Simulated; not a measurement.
# ZrS: vibrations against volume, part 2 of 2

Aim: for ZrS, tighten the relaxation for response calculations and follow the modes with volume.

DFT LDA, scalar-relativistic, plane waves, PAW. The steps go on from the part before.

## (5) Phonons at 0.98 V

The COD entry's cell or inner coordinates are ideal or old and differ from later refinements, so a difference from it is no clean test against experiment.

The input, input.yaml:

```yaml
crystal:
  lattice:
    - [0.0, 2.5508291108, 2.5508291108]
    - [2.5508291108, 0.0, 2.5508291108]
    - [2.5508291108, 2.5508291108, 0.0]
  atoms:
    - { symbol: Zr, position: [0.0, 0.0, 0.0] }
    - { symbol: S, position: [0.5, 0.5, 0.5] }
basis:
  ecutwfc: 420
kpoints:
  mp_grid: { grid: [16, 16, 16] }
hamiltonian:
  xc: lda
scf:
  occupations: { method: fermi_dirac, width: 0.15 }
output:
  eigenvalues: true
phonons:
  method: dfpt
  eigenvectors: true
  qmesh: [4, 4, 4]
  temperatures: { t_max: 1000, t_step: 100 }
  qpath:
    path:
      - [[0.0, 0.0, 0.0], [0.5, 0.0, 0.5], [0.625, 0.25, 0.625]]
      - [[0.375, 0.375, 0.75], [0.0, 0.0, 0.0], [0.5, 0.5, 0.5], [0.5, 0.25, 0.75], [0.5, 0.0, 0.5]]
    npoints: 8
```

Launch:

```
dft run input.yaml --threads 2 --pin off --max-ram 6144MiB --backend cpu --events-out ev --progress --plain --runs-dir out
```

The log of the run:

```text
Warning: RAYON_NUM_THREADS=2 ignored (pool sized by the plan → 2); use --threads N
band count auto-derived: 14 (N_el = 18.0; filled up to band 9; 13 by the electrons, moments and atoms)
Engine: dft, x86_64-unknown-linux-gnu
Pseudopotentials: kind: paw
Pseudopotential: Zr, paw, valence charge 12, recommended cutoff 420 eV (normal), Zr.paw
Pseudopotential: S, paw, valence charge 6, recommended cutoff 420 eV (normal), S.paw
Functional definition: SPW92
  exchange = slater_x
  correlation = pw_c
Crystal: 2 atoms, lattice volume = 33.195 Å³
Basis set: ecut = 420 eV, 645 PW (Γ), exchange–correlation on 50×50×50 points (8 copies of the dense FFT grid, shifted against one another)
Bands: 14, of which v1, the nominal top of the filled ones, is band 9 counted from 1 (8 counted from 0)
Symmetry: 48 space group operations
k-points: 145 of 4096
Non-local potential: Zr, projectors of the file, l = 0: 3, l = 1: 2, l = 2: 2, l = 3: 2
Non-local potential: S, projectors of the file, l = 0: 2, l = 1: 2, l = 2: 2
PAW form: soft (Blöchl's): semilocal exchange-correlation on the pseudo side does not see the compensation charge
PAW frozen core: Zr, regenerated for the run's functional, and the local potential with it (the file was generated under x = pbe(κ = 0.804, μ = 0.2195149727645171), c = pbe(β = 0.06672455060314922))
PAW frozen core: S, regenerated for the run's functional, and the local potential with it (the file was generated under x = pbe(κ = 0.804, μ = 0.2195149727645171), c = pbe(β = 0.06672455060314922))
PAW one-centre angular grid: Zr, 590 points (default); XC on 64 Gauss nodes
PAW one-centre angular grid: S, 110 points (default); XC on 64 Gauss nodes
Initial density: superposition of atomic densities (neutral atoms: chi_scale 0, normalization atom), corrected by the library's trained network
Initial wavefunctions: pseudopotential atomic-orbital guess
Functional: x = slater, c = lda
SCF iter   1: F=—  HF=-4950.232719 eV  |F-HF|=—  |Δ(HF+E_count)|=         —  Δρ=5.28e-3  dr2=3.30e-3  ethr=1.77e-3  ⟨swp⟩=5.1  Hψ=11232  notcnv=0
preconditioner: auto → Kerker (q_TF=auto, 2.464 Å⁻¹)  [metal: Δε(μ)=0.016 eV  Ē_g=9.758 eV  σ=0.150 eV  W_gap=0.03  n_scr=14 (ndim 8)  ℏωp=20.4 eV  f_vac=0.000  D(μ)=1.18/eV (n_scr^D=14)]
SCF iter   2: F=—  HF=-4950.230581 eV  |F-HF|=—  |Δ(HF+E_count)|=   2.14e-3  Δρ=3.12e-3  dr2=1.28e-3  ethr=1.83e-5  ⟨swp⟩=1.6  Hψ=3338  notcnv=0
SCF iter   3: F=—  HF=-4950.230264 eV  |F-HF|=—  |Δ(HF+E_count)|=   3.17e-4  Δρ=2.30e-4  dr2=9.40e-6  ethr=7.11e-6  ⟨swp⟩=1.0  Hψ=2030  notcnv=0
SCF iter   4: F=—  HF=-4950.230261 eV  |F-HF|=—  |Δ(HF+E_count)|=   2.89e-6  Δρ=1.04e-4  dr2=1.66e-6  ethr=5.22e-8  ⟨swp⟩=2.5  Hψ=3013  notcnv=0
SCF iter   5: F=—  HF=-4950.230262 eV  |F-HF|=—  |Δ(HF+E_count)|=   6.28e-7  Δρ=1.86e-5  dr2=1.45e-7  ethr=9.21e-9  ⟨swp⟩=2.9  Hψ=3604  notcnv=0
SCF iter   6: F=—  HF=-4950.230262 eV  |F-HF|=—  |Δ(HF+E_count)|=   4.01e-8  Δρ=6.02e-6  dr2=1.36e-8  ethr=8.07e-10  ⟨swp⟩=2.5  Hψ=2986  notcnv=0
SCF iter   7: F=—  HF=-4950.230262 eV  |F-HF|=—  |Δ(HF+E_count)|=   3.16e-9  Δρ=1.40e-6  dr2=7.87e-10  ethr=7.54e-11  ⟨swp⟩=2.6  Hψ=3429  notcnv=0
SCF iter   8: F=-4950.230262 eV  HF=-4950.230262 eV  |F-HF|=3.64e-12  |Δ(HF+E_count)|=  1.44e-10  Δρ=2.01e-7  dr2=8.25e-12  ethr=1.00e-12  ⟨swp⟩=4.4  Hψ=9392  notcnv=0
SCF 1 converged in 8 iterations: F = -4950.230262 eV  dr2 = 8.25e-12
Initial density: read from a saved state, or passed on in memory by an earlier SCF of this step, an earlier step, the calling program or the single point that the run made first
iter 1 solved again at ethr=1.38e-7 eV; its pass at ethr=3.10e-3 eV (dr2=2.49e-5 eV) is discarded
SCF iter   1: F=—  HF=-4950.230261 eV  |F-HF|=—  |Δ(HF+E_count)|=         —  Δρ=7.53e-7  dr2=1.07e-10  ethr=1.38e-7  ⟨swp⟩=2.9  Hψ=16644  notcnv=0
eigensolver tolerance schedule: the retry pair's looser diagonalisation over-reported the residual by 231922.09 of it (diagonalisation noise at an unbounded share of the residual, at the tolerance the schedule requests for it); recorded, not acted on — ethr = c·dr2/N_el stays at c = 1.0e-1
preconditioner: auto → Kerker (q_TF=auto, 2.464 Å⁻¹)  [metal: Δε(μ)=0.017 eV  Ē_g=9.766 eV  σ=0.150 eV  W_gap=0.03  n_scr=14 (ndim 8)  ℏωp=20.4 eV  f_vac=0.000  D(μ)=1.18/eV (n_scr^D=14)]
SCF iter   2: F=—  HF=-4950.230262 eV  |F-HF|=—  |Δ(HF+E_count)|=   3.90e-7  Δρ=2.70e-7  dr2=1.58e-11  ethr=1.00e-12  ⟨swp⟩=3.1  Hψ=4691  notcnv=0
SCF iter   3: F=-4950.230262 eV  HF=-4950.230262 eV  |F-HF|=9.09e-13  |Δ(HF+E_count)|=  7.28e-12  Δρ=1.69e-7  dr2=5.72e-12  ethr=1.00e-12  ⟨swp⟩=2.8  Hψ=5282  notcnv=0
SCF 2 converged in 3 iterations: F = -4950.230262 eV  dr2 = 5.72e-12
phonons: the bands overlap, so this run is a metal and interpolates without the dipole-dipole term. If the crystal is really an insulator or semiconductor, its LO-TO splitting is missing
NSCF: frozen V_eff on 145 k-points
NSCF: frozen V_eff on 349 k-points
DFPT response loops at q = (0, 0, 0) (fractional): preconditioner auto → Kerker (q_TF=auto, 2.464 Å⁻¹) (partly filled bands, converged f_vac=0.000); β = 1.00, the filter's whole step (`scf.mixing.beta` (0.50) is not read by the response loops under this deck's `scf.mixing.preconditioner`; to damp them name `kerker` or `kerker_dos`, under which they read `scf.mixing.beta`, and type it under 1.00, their step now; both keys bind the ground state too); Broyden in place of MSR1
NSCF: frozen V_eff on 4352 k-points
DFPT response loops at q = (0, 0, 0.25) (fractional): mixed as the last ones told, above
NSCF: frozen V_eff on 2196 k-points
DFPT response loops at q = (0, 0, -0.5) (fractional): mixed as the last ones told, above
NSCF: frozen V_eff on 2320 k-points
DFPT response loops at q = (0, 0.25, 0.25) (fractional): mixed as the last ones told, above
NSCF: frozen V_eff on 8192 k-points
DFPT response loops at q = (0, 0.25, -0.5) (fractional): mixed as the last ones told, above
NSCF: frozen V_eff on 4352 k-points
DFPT response loops at q = (0, 0.25, -0.25) (fractional): mixed as the last ones told, above
NSCF: frozen V_eff on 1242 k-points
DFPT response loops at q = (0, -0.5, -0.5) (fractional): mixed as the last ones told, above
NSCF: frozen V_eff on 2320 k-points
DFPT response loops at q = (0.25, -0.5, -0.25) (fractional): mixed as the last ones told, above
SCF converged after 8 iterations
Free energy (F): -4950.230262 eV
Harris-Foulkes:  -4950.230262 eV  (|F-HF|=3.64e-12)
Internal energy: -4950.141675 eV  (E = F + TS)
E sigma→0 (E₀):  -4950.185969 eV
Entropy (-TS):   -0.088586 eV (-44.293 meV/atom)
Fermi energy:    15.751786 eV
--- Per-component energies (eV) ---
  E_band       = -51.133662
  E_kinetic    = 450.092326
  E_local      = -655.659623  (includes V_loc(G=0)·N_el)
  E_nonlocal   = 112.983902
  E_hartree    = 207.278831
  E_xc         = -260.909483
  E_vxc        = -283.843045  (∫ρ·V_xc dr)
  E_paw        = -3418.305438  (= ΣΔE_a)
  E_vpaw       = -89.264877  (= ΣTr[D̂ρ^β])
  E_aug_tail   = 0.000025  (compensation charges beyond the density's cutoff)
  E_ewald      = -1386.145816
  E_core_change = 0.523598  (= ΣΔE_core)
  E_smearing   = -0.088586  (= −TS)
  E_closure    = -0.000000  (closes the sum)
  Σ components = -4950.230262   (vs F -4950.230262, Δ=0.00e0)
--- Band table (eV; the first three rows and the last of 145) ---
  k-point 0: bands = ["-33.8857", "-11.9020", "-11.9020", "-11.9020", "-0.3857", "12.2816", "12.2816", "12.2816", "14.2110", "14.2110", "14.2110", "14.9703", "14.9703", "18.3193"]
  k-point 1: bands = ["-33.8841", "-11.9223", "-11.9036", "-11.9036", "-0.3250", "11.9249", "12.0232", "12.0232", "14.3178", "14.3178", "14.3722", "15.2919", "15.2919", "18.5578"]
  k-point 2: bands = ["-33.8797", "-11.9793", "-11.9082", "-11.9082", "-0.1492", "11.1457", "11.4901", "11.4901", "14.5705", "14.5705", "14.6499", "16.0773", "16.0773", "19.1879"]
  k-point 144: bands = ["-33.8319", "-12.1718", "-12.1718", "-12.0807", "0.9299", "9.3946", "9.7183", "9.7183", "15.8117", "15.8117", "17.7589", "18.4693", "18.5318", "24.3242"]
--- Phonons (Γ-DFPT): 2 representative perturbations + reference (Σ response iterations 6) ---
  ASR residual: 1.346e-3 → 0.000e0 eV/Å²; symmetrization residual: 6.795e-7 eV/Å²
  ASR residual per site (eV/Å²): 1.35e-3 1.79e-4
  Γ frequencies (cm⁻¹): 0.00 0.00 0.00 284.13 284.13 284.13
--- Phonons (arbitrary-q DFPT): 8 irreducible q on the 4×4×4 mesh ---
  q = [0.0000, 0.0000, 0.0000] (star 1, of the zone-centre solve; hermiticity 1.93e-7, symmetrization 3.45e-14): -0.00 -0.00 -0.00 284.13 284.13 284.13
  q = [0.0000, 0.0000, 0.2500] (star 8, 2 solved perturbations on 2176 of 4096 k-point pairs; hermiticity 2.07e-7, symmetrization 1.33e-13): 108.06 108.06 120.72 310.92 310.92 329.28
  q = [0.0000, 0.0000, -0.5000] (star 4, 2 solved perturbations on 1098 of 4096 k-point pairs; hermiticity 1.85e-14, symmetrization 8.53e-14): 56.53 132.65 132.65 333.00 333.00 366.26
  q = [0.0000, 0.2500, 0.2500] (star 6, 4 solved perturbations in 3616 linear systems a pass and spin channel, the states on 1160 of 4096 k-point pairs; hermiticity 8.48e-8, symmetrization 1.61e-14): 51.72 51.72 130.28 299.62 299.62 349.68
  q = [0.0000, 0.2500, -0.5000] (star 24, 4 solved perturbations in 12544 linear systems a pass and spin channel, the states on 4096 of 4096 k-point pairs; hermiticity 6.50e-8, symmetrization 1.32e-14): -84.50 61.05 95.29 329.50 338.02 353.50
  q = [0.0000, 0.2500, -0.2500] (star 12, 4 solved perturbations in 6672 linear systems a pass and spin channel, the states on 2176 of 4096 k-point pairs; hermiticity 1.46e-7, symmetrization 1.63e-14): 49.50 100.49 138.42 314.05 334.65 355.79
  q = [0.0000, -0.5000, -0.5000] (star 3, 4 solved perturbations in 1940 linear systems a pass and spin channel, the states on 621 of 4096 k-point pairs; hermiticity 2.55e-7, symmetrization 3.80e-14): -141.91 -57.62 -57.62 320.83 320.83 348.93
  q = [0.2500, -0.5000, -0.2500] (star 6, 4 solved perturbations in 3498 linear systems a pass and spin channel, the states on 1160 of 4096 k-point pairs; hermiticity 1.32e-7, symmetrization 7.57e-14): -87.24 -87.24 127.16 333.52 333.52 343.51
  sum rule: each row above includes the acoustic sum rule's correction from the zone centre's row sums; it moved no ω² by more than (2.00 cm⁻¹)²
  mesh force constants: q→R imaginary residual 6.30e-18; ASR residual 1.346e-3 → 0.000e0 eV/Å²; symmetrization residual 2.665e-15 eV/Å²
  interpolated dispersion: 50 rows × 6 modes
  density of states and harmonic sums: on the 24×24×24 q-mesh, interpolated from the force constants of a 4×4×4 supercell (no non-analytic term)
  largest difference from the sums on the solved wave vectors: F 1.49e-2 eV, S 2.45e-5 and C_V 9.53e-6 eV/K
  zero-point energy: 0.074192 eV/cell   skipped modes (ω ≤ 0): 350, of them read as no rigid motion or as one in doubt: 347 (8.605e-1 modes/cell left out, lowest -141.91 cm⁻¹)   left out of the sums: 1.43e-1 of the cell's modes: C_V's classical limit lies that fraction below 3 k_B per atom; for a crystal, a wire or a layer, F and S can be off by more, and a phonons.interpolated_qmesh denser along its periods is the remedy for the sampling
```

Run time: 25 min. Hardware: 2 threads of Intel Xeon at 2.50GHz (Skylake/Cascade Lake), shared host; peak memory 3.8 GiB.

Frequencies at the path's corners, from the force constants of the 4×4×4 mesh (cm⁻¹):

```
point               frequencies
    X  142i 58i 58i 321 321 349
    U    100i 37 57 334 340 344
    K    100i 37 57 334 340 344
    L    56 133 133 333 333 366
    W   87i 87i 127 334 334 344
```

Phonon density of states in bins of 20 cm⁻¹:

bin centre (cm⁻¹), share of modes (%) and a bar:
```
     -140        0.2 
     -120        0.8 #
     -100        1.8 ###
      -80        3.5 #####
      -60        3.8 ######
      -40        2.2 ###
      -20        1.3 ##
        0        1.2 ##
       20        1.4 ##
       40        2.4 ####
       60        4.7 #######
       80        6.2 #########
      100        6.7 ##########
      120        9.3 ##############
      140        4.3 #######
      160        0.0 
      180        0.0 
      200        0.0 
      220        0.0 
      240        0.0 
      260        0.0 
      280        0.5 #
      300        5.2 ########
      320       14.3 ######################
      340       19.5 ##############################
      360       10.4 ################
```

With imaginary modes the harmonic sums leave part of the spectrum out, so they are not quoted.

## (6) The cell at 1.02 of its volume

The input, input.yaml:

```yaml
crystal:
  lattice:
    - [0.0, 2.5850725138, 2.5850725138]
    - [2.5850725138, 0.0, 2.5850725138]
    - [2.5850725138, 2.5850725138, 0.0]
  atoms:
    - { symbol: Zr, position: [0.0, 0.0, 0.0] }
    - { symbol: S, position: [0.5, 0.5, 0.5] }
basis:
  ecutwfc: 420
kpoints:
  mp_grid: { grid: [16, 16, 16] }
hamiltonian:
  xc: lda
scf:
  occupations: { method: fermi_dirac, width: 0.15 }
output:
  forces: true
  stress: true
  eigenvalues: true
```

Launch:

```
dft run input.yaml --threads 2 --pin off --max-ram 6144MiB --backend cpu --events-out ev --progress --plain --runs-dir out
```

The log of the run, cut to the lines that bear on the results:

```text
Warning: RAYON_NUM_THREADS=2 ignored (pool sized by the plan → 2); use --threads N
band count auto-derived: 14 (N_el = 18.0; filled up to band 9; 13 by the electrons, moments and atoms)
[...]
[... 4 set-up lines as earlier in the session ...]
[...]
Crystal: 2 atoms, lattice volume = 34.550 Å³
Basis set: ecut = 420 eV, 645 PW (Γ)
Bands: 14, of which v1, the nominal top of the filled ones, is band 9 counted from 1 (8 counted from 0)
[... 1 set-up line as earlier in the session ...]
Space group: Fm-3m (ITA 225), of the structure as read, at distance tolerance 3.3e-5 Å
k-points: 145 of 4096
[...]
SCF iter   1: F=—  HF=-4950.233302 eV  |F-HF|=—  |Δ(HF+E_count)|=         —  Δρ=5.30e-3  dr2=3.80e-3  ethr=1.77e-3  ⟨swp⟩=5.1  Hψ=11135  notcnv=0
[...]
SCF iter   6: F=-4950.230734 eV  HF=-4950.230734 eV  |F-HF|=3.17e-9  |Δ(HF+E_count)|=   2.03e-9  Δρ=4.86e-6  dr2=8.98e-9  ethr=5.56e-10  ⟨swp⟩=4.0  Hψ=6395  notcnv=0
[...]
SCF converged after 6 iterations
Free energy (F): -4950.230734 eV
[...]
E sigma→0 (E₀):  -4950.183759 eV
Entropy (-TS):   -0.093949 eV (-46.975 meV/atom)
Fermi energy:    15.068038 eV
[...]
--- Forces (eV/Å), atoms counted from 1 ---
  atom   1  Zr    -0.00000000     0.00000000    -0.00000000
  atom   2  S      0.00000000     0.00000000     0.00000000
[...]
--- Stress (GPa, compression-positive) ---
       -2.932454       0.000000      -0.000000
        0.000000      -2.932454       0.000000
       -0.000000      -0.000000      -2.932454
  P = ⅓ Tr σ = -2.9325 GPa (-29.325 kbar)
--- Band table (eV; the first three rows and the last of 145) ---
  k-point 0: bands = ["-34.6578", "-12.6718", "-12.6718", "-12.6718", "-0.8862", "11.5982", "11.5982", "11.5982", "13.6216", "13.6216", "13.6216", "14.3357", "14.3357", "17.2707"]
[...]
```

Wall time 4.3 s (2 threads of Intel Xeon at 2.50GHz (Skylake/Cascade Lake), shared host); peak memory 0.38 GiB.

## (7) Phonons at 1.02 V

Changes to input.yaml since step 6:

```diff
@@ -17,4 +17,12 @@
 output:
-  forces: true
-  stress: true
   eigenvalues: true
+phonons:
+  method: dfpt
+  eigenvectors: true
+  qmesh: [4, 4, 4]
+  temperatures: { t_max: 1000, t_step: 100 }
+  qpath:
+    path:
+      - [[0.0, 0.0, 0.0], [0.5, 0.0, 0.5], [0.625, 0.25, 0.625]]
+      - [[0.375, 0.375, 0.75], [0.0, 0.0, 0.0], [0.5, 0.5, 0.5], [0.5, 0.25, 0.75], [0.5, 0.0, 0.5]]
+    npoints: 8
```

Launch:

```
dft run input.yaml --threads 2 --pin off --max-ram 6144MiB --backend cpu --events-out ev --progress --plain --runs-dir out
```

The log of the run, cut to the lines that bear on the results:

```text
Warning: RAYON_NUM_THREADS=2 ignored (pool sized by the plan → 2); use --threads N
band count auto-derived: 14 (N_el = 18.0; filled up to band 9; 13 by the electrons, moments and atoms)
[...]
[... 4 set-up lines as earlier in the session ...]
[...]
Crystal: 2 atoms, lattice volume = 34.550 Å³
Basis set: ecut = 420 eV, 645 PW (Γ), exchange–correlation on 50×50×50 points (8 copies of the dense FFT grid, shifted against one another)
Bands: 14, of which v1, the nominal top of the filled ones, is band 9 counted from 1 (8 counted from 0)
[... 1 set-up line as earlier in the session ...]
k-points: 145 of 4096
[...]
  q = [0.0000, -0.5000, -0.5000] (star 3, 4 solved perturbations in 1940 linear systems a pass and spin channel, the states on 621 of 4096 k-point pairs; hermiticity 1.58e-7, symmetrization 6.55e-14): -139.77 -58.80 -58.80 292.08 292.08 319.36
  q = [0.2500, -0.5000, -0.2500] (star 6, 4 solved perturbations in 3498 linear systems a pass and spin channel, the states on 1160 of 4096 k-point pairs; hermiticity 2.60e-7, symmetrization 9.62e-14): -87.28 -87.28 108.87 304.05 304.05 320.74
  sum rule: each row above includes the acoustic sum rule's correction from the zone centre's row sums; it moved no ω² by more than (1.52 cm⁻¹)²
  mesh force constants: q→R imaginary residual 6.08e-18; ASR residual 7.787e-4 → 0.000e0 eV/Å²; symmetrization residual 1.066e-14 eV/Å²
  interpolated dispersion: 50 rows × 6 modes
  density of states and harmonic sums: on the 24×24×24 q-mesh, interpolated from the force constants of a 4×4×4 supercell (no non-analytic term)
  largest difference from the sums on the solved wave vectors: F 3.56e-2 eV, S 5.17e-5 and C_V 1.60e-5 eV/K
[...]
```

Wall time 25 min (2 threads of Intel Xeon at 2.50GHz (Skylake/Cascade Lake), shared host); peak memory 4 GiB.

From phbands.tsv, interpolated from the 4×4×4 mesh, the frequencies at the labelled points (cm⁻¹; i: imaginary):

```
point               frequencies
    X  140i 59i 59i 292 292 319
    U   100i 26i 38 308 310 318
    K   100i 26i 38 308 310 318
    L   30i 117 117 310 310 343
    W   87i 87i 109 304 304 321
```

Phonon density of states in bins of 20 cm⁻¹:

| bin centre (cm⁻¹) | share of modes (%) |
| --- | --- |
| -140 | 0.1 |
| -120 | 0.9 |
| -100 | 2.4 |
| -80 | 4.3 |
| -60 | 4.3 |
| -40 | 2.6 |
| -20 | 1.5 |
| 0 | 1.3 |
| 20 | 1.5 |
| 40 | 2.6 |
| 60 | 5.6 |
| 80 | 7.2 |
| 100 | 9.3 |
| 120 | 6.4 |
| 140 | 0.0 |
| 160 | 0.0 |
| 180 | 0.0 |
| 200 | 0.0 |
| 220 | 0.0 |
| 240 | 0.0 |
| 260 | 2.1 |
| 280 | 7.1 |
| 300 | 17.9 |
| 320 | 15.9 |
| 340 | 7.0 |

With imaginary modes the harmonic sums leave part of the spectrum out, so they are not quoted.

## (8) Mode Grüneisen parameters

γ = −d ln ν / d ln V from the cells at 0.98 and 1.02 of the volume, modes matched by rank (crossings can mismatch them); frequencies in cm⁻¹, the first 6 of 8 wave vectors:

```
              q  0.98 V    V  1.02 V     γ
 0.00 0.00 0.00     284  269     255  2.74
 0.00 0.00 0.25     108  103      98  2.48
 0.00 0.00 0.25     121  114     108  2.89
 0.00 0.00 0.25     311  298     285  2.17
 0.00 0.00 0.25     329  316     303  2.05
0.00 0.00 -0.50     133  125     117  3.12
0.00 0.00 -0.50     333  322     310  1.76
0.00 0.00 -0.50     366  355     343  1.63
 0.00 0.25 0.25      52   51      50  0.81
 0.00 0.25 0.25     130  121     112  3.69
 0.00 0.25 0.25     300  285     270  2.58
 0.00 0.25 0.25     350  338     326  1.72
0.00 0.25 -0.50      61   53      45  7.44
0.00 0.25 -0.50      95   89      82  3.62
0.00 0.25 -0.50     330  316     304  2.04
0.00 0.25 -0.50     338  325     312  2.02
0.00 0.25 -0.50     354  340     327  1.91
0.00 0.25 -0.25      50   48      47  1.54
0.00 0.25 -0.25     100   89      76  6.93
0.00 0.25 -0.25     138  131     123  2.94
0.00 0.25 -0.25     314  299     285  2.47
0.00 0.25 -0.25     335  323     312  1.77
0.00 0.25 -0.25     356  344     333  1.67
```

The strained cells stand under 3.27 and -2.93 GPa, so B = −dP/d ln V ≈ 155 GPa.

## (9) What came out

This closing draws on all 2 parts.

```
                                 quantity                                     value
          highest frequency on the q mesh                                  355 cm⁻¹
                lowest mode on the q mesh  141i cm⁻¹ at q = (0.000, -0.500, -0.500)
highest frequency on the q mesh at 0.98 V                                  366 cm⁻¹
highest frequency on the q mesh at 1.02 V                                  343 cm⁻¹
      bulk modulus from the two pressures                                   155 GPa
                mode Grüneisen parameters                   0.81 to 7.44, mean 2.83
```

**Reading.** A mode at q = (0.00, -0.50, -0.50) is imaginary (141i cm⁻¹); the crystal would distort at that wave vector. Every real mode has a positive γ, as in most solids, which favours positive thermal expansion. For a metal these values are sensitive to the k mesh.
